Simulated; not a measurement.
# C11H13ClZr: a spread of methods and bases, part 2 of 2

Gaussian basis; the settings change from run to run.

## (8) B97M-V/def2-SVP

Set apart from the defaults: unrestricted orbitals.

File in.yaml:

```yaml
crystal:
  periodic: [false, false, false]
  atoms:
    - {symbol: C, position_ang: [-0.117353, -1.408510, 1.843199]}
    - {symbol: Zr, position_ang: [-0.138790, -0.431588, -0.201776]}
    - {symbol: Cl, position_ang: [-0.806087, -2.358554, -1.499633]}
    - {symbol: C, position_ang: [-2.619122, 0.021362, -0.023201]}
    - {symbol: C, position_ang: [-2.179838, 0.659650, -1.202554]}
    - {symbol: C, position_ang: [-1.305075, 1.699227, -0.835631]}
    - {symbol: C, position_ang: [-1.202725, 1.704519, 0.575333]}
    - {symbol: C, position_ang: [-2.024622, 0.673527, 1.074131]}
    - {symbol: C, position_ang: [2.280779, -1.184600, -0.342016]}
    - {symbol: C, position_ang: [2.243916, -0.122705, 0.587586]}
    - {symbol: C, position_ang: [1.881271, 1.047474, -0.105027]}
    - {symbol: C, position_ang: [1.690761, 0.707513, -1.467104]}
    - {symbol: C, position_ang: [1.955627, -0.668894, -1.609410]}
    - {symbol: H, position_ang: [0.098335, -0.744906, 2.686094]}
    - {symbol: H, position_ang: [-1.097430, -1.864077, 2.020149]}
    - {symbol: H, position_ang: [0.629788, -2.208436, 1.848522]}
    - {symbol: H, position_ang: [-3.267238, -0.840716, 0.021960]}
    - {symbol: H, position_ang: [-2.439813, 0.371659, -2.210217]}
    - {symbol: H, position_ang: [-0.807712, 2.378757, -1.510912]}
    - {symbol: H, position_ang: [-0.615263, 2.388896, 1.168913]}
    - {symbol: H, position_ang: [-2.161376, 0.420760, 2.113361]}
    - {symbol: H, position_ang: [2.488015, -2.219887, -0.116149]}
    - {symbol: H, position_ang: [2.446438, -0.199119, 1.644392]}
    - {symbol: H, position_ang: [1.777626, 2.033087, 0.322682]}
    - {symbol: H, position_ang: [1.421849, 1.386240, -2.262412]}
    - {symbol: H, position_ang: [1.868018, -1.240698, -2.520280]}
basis:
  gaussian: {orbitals: def2-SVP}
magnetization: {spin_polarized: true, initial_magnetization: 0}
hamiltonian: {xc: {name: B97M-V}}
output: {forces: true}
```

Launch:

```
> dft run in.yaml --threads 11 --pin off --events-out ev --progress --plain --max-ram 174080MiB --backend cpu
```

Standard output, shortened:

```text
Functional definition: B97M-V
  name "B97M-V"
  cite "Mardirossian & Head-Gordon, J. Chem. Phys. 142, 074111 (2015) doi:10.1063/1.4907719"
  cite "Becke, J. Chem. Phys. 107, 8554 (1997) doi:10.1063/1.475007"
  cite "Vydrov & Van Voorhis, J. Chem. Phys. 133, 244103 (2010) doi:10.1063/1.3521275"
  # Of w^i u^j: cxij and so on, Table III.
[...]
  gx(w, u) = cx00 + cx01*u + cx02*u^2 + (cx10 + cx11*u)*w
  gss(w, u) = css00 + css02*u^2 + css10*w + (css32*w^3 + css42*w^4)*u^2
  gos(w, u) = cos00 + cos01*u + cos03*u^3 + cos10*w + cos32*w^3*u^2
[...]
      + integral(e_c_pw_mod_opposite_spin*gos(b97_w_opposite, b97_u_opposite)) + vv10(b, c)
2965 factors; their error is unknown
[...]
mean field -25411.40656152 eV, -933.8519666659 hartree, gradient 3.0e-5 eV, S^2 0.000000; 0 other end points of the search recorded, 0 dependent functions left out
[...]
Atom 16 at    -3.267238    -0.840716     0.021960 Å, force    -0.122617    -0.158553     0.011204 eV/Å
Atom 17 at    -2.439813     0.371659    -2.210217 Å, force    -0.055193    -0.047452    -0.184442 eV/Å
Atom 18 at    -0.807712     2.378757    -1.510912 Å, force     0.093529     0.130986    -0.132012 eV/Å
Atom 19 at    -0.615263     2.388896     1.168913 Å, force     0.111254     0.136295     0.116026 eV/Å
Atom 20 at    -2.161376     0.420760     2.113361 Å, force    -0.031581    -0.043337     0.187874 eV/Å
Atom 21 at     2.488015    -2.219887    -0.116149 Å, force     0.042632    -0.193633     0.043243 eV/Å
Atom 22 at     2.446438    -0.199119     1.644392 Å, force     0.045727    -0.014312     0.195050 eV/Å
Atom 23 at     1.777626     2.033087     0.322682 Å, force    -0.016608     0.193151     0.083488 eV/Å
Atom 24 at     1.421849     1.386240    -2.262412 Å, force    -0.049175     0.131645    -0.155563 eV/Å
Atom 25 at     1.868018    -1.240698    -2.520280 Å, force    -0.011399    -0.105411    -0.164490 eV/Å
Dipole moment:     0.177927     0.650164     0.093895 e Å
```

It took 20 s on 11 threads of AMD EPYC 7R13, shared host.

Largest force 0.223 eV/Å, dipole 3.27 D, ⟨S²⟩ 0.000.

## (9) SVWN5/def2-TZVPP

Options: multiplicity 3, a grid of angular degree 11, high accuracy.

Changes to in.yaml since step 8:

```diff
@@ -30,5 +30,5 @@
 basis:
-  gaussian: {orbitals: def2-SVP}
-magnetization: {spin_polarized: true, initial_magnetization: 0}
-hamiltonian: {xc: {name: B97M-V}}
-output: {forces: true}
+  gaussian: {orbitals: def2-TZVPP, final_grid: {core_spheres: 5, valence_spheres: 4, degree: 11}}
+magnetization: {spin_polarized: true, initial_magnetization: 2}
+hamiltonian: {xc: {name: SVWN5}}
+accuracy: high
```

Launch:

```
> dft run in.yaml --threads 11 --pin off --events-out ev --progress --plain --max-ram 174080MiB --backend cuda --devices 0, --max-vram 75GiB
```

Standard output, shortened:

```text
Functional definition: SVWN5
  name "SVWN5"
  cite "Dirac, Proc. Camb. Phil. Soc. 26, 376 (1930) doi:10.1017/S0305004100016108"
  cite "Slater, Phys. Rev. 81, 385 (1951) doi:10.1103/PhysRev.81.385"
  cite "Vosko, Wilk & Nusair, Can. J. Phys. 58, 1200 (1980) doi:10.1139/p80-159"
[...]
11109 factors; integrals over basis functions are off by at most 1.9e-7 eV
[...]
mean field -25277.55658038 eV, -928.9330705856 hartree, gradient 2.7e-8 eV, S^2 2.002298; 8 other end points of the search recorded, 0 dependent functions left out
reference -25277.55659090 eV, -928.9330709723 hartree; 55, 53 occupied and 566, 568 virtual orbitals, 11109 factors
Total energy: -25277.55659090 eV, -928.9330709723 hartree
```

Run time: 26 s. Hardware: 1 × H100 with 11 threads of AMD EPYC 7R13, shared host; peak host memory 3 GiB.

⟨S²⟩ 2.002.

## (10) wB97X-V/def2-mTZVP

Options: charge -1, multiplicity 2, a point charge of -1.00 e beside it.

Changes to in.yaml since step 9:

```diff
@@ -30,5 +30,5 @@
 basis:
-  gaussian: {orbitals: def2-TZVPP, final_grid: {core_spheres: 5, valence_spheres: 4, degree: 11}}
-magnetization: {spin_polarized: true, initial_magnetization: 2}
-hamiltonian: {xc: {name: SVWN5}}
-accuracy: high
+  gaussian: {orbitals: def2-mTZVP, point_charges: [{charge: -1.00, position_ang: [7.009, -0.022, -0.953]}]}
+total_charge: -1
+magnetization: {spin_polarized: true, initial_magnetization: 1}
+hamiltonian: {xc: {name: wB97X-V}}
```

The command is unchanged.

Standard output, shortened:

```text
Functional definition: wB97X-V
  name "wB97X-V"
  cite "Mardirossian & Head-Gordon, Phys. Chem. Chem. Phys. 16, 9904 (2014) doi:10.1039/C3CP54374A"
  cite "Becke, J. Chem. Phys. 107, 8554 (1997) doi:10.1063/1.475007"
  cite "Vydrov & Van Voorhis, J. Chem. Phys. 133, 244103 (2010) doi:10.1063/1.3521275"
[...]
      + integral(e_c_pw_opposite_spin*poly(b97_u_opposite, cos0, cos1)) + vv10(b, c)
3177 factors; their error is unknown
803 factors; integrals over basis functions are off by at most 4.0e-6 eV
[...]
mean field -25421.56911977 eV, -934.2254337931 hartree, gradient 6.7e-5 eV, S^2 0.752938; 4 other end points of the search recorded, 0 dependent functions left out
reference -25421.56911736 eV, -934.2254337046 hartree; 55, 54 occupied and 248, 249 virtual orbitals, 3177 factors
Total energy: -25421.56911736 eV, -934.2254337046 hartree
```

It took 9 s on 1 × H100 with 11 threads of AMD EPYC 7R13, shared host.

⟨S²⟩ 0.753.

## (11) The runs in one table

```tsv
level	charge	multiplicity	geometry	functions	energy (eV)	time
wB97X-V/def2-SVPD	0	1	shaken	385	-25403.704	6 s
r2SCAN0/STO-3G	0	1	shaken, point charge	104	-119241.816	2.7 s
wB97M-V/def2-mTZVP	0	1	relaxed	303	-25421.602	7 s
wB97/def2-SVPD	0	3	relaxed	385	-25407.834	26 s
PBE-QIDH/STO-3G	0	1	relaxed, point charge	104	-119199.295	5.5 s
RPBE/def2-TZVP	0	1	shaken	496	-25430.157	13 s
B97M-V/def2-SVP	0	1	relaxed	268	-25411.407	20 s
SVWN5/def2-TZVPP	0	3	relaxed	621	-25277.557	26 s
wB97X-V/def2-mTZVP	-1	2	relaxed, point charge	303	-25421.569	9 s
```

## (12) Outcome

What follows sums up all 2 parts.

```
                                         quantity                  value
                                             runs                      9
                                         quickest  r2SCAN0/STO-3G, 2.7 s
                                          slowest   wB97/def2-SVPD, 26 s
spread of total energies, same state and geometry                10.2 eV
                  dipole, same state and geometry         3.27 to 3.64 D
```

Run time spans a factor of 10, from r2SCAN0/STO-3G to wB97/def2-SVPD. The jobs differ in tasks and options as well as level. At the PBE0-D4/def2-TZVP geometry and in the same state, runs without warnings or point charges leave forces up to 0.38 eV/Å (wB97M-V/def2-mTZVP), against 4.8 eV/Å where the atoms were moved.
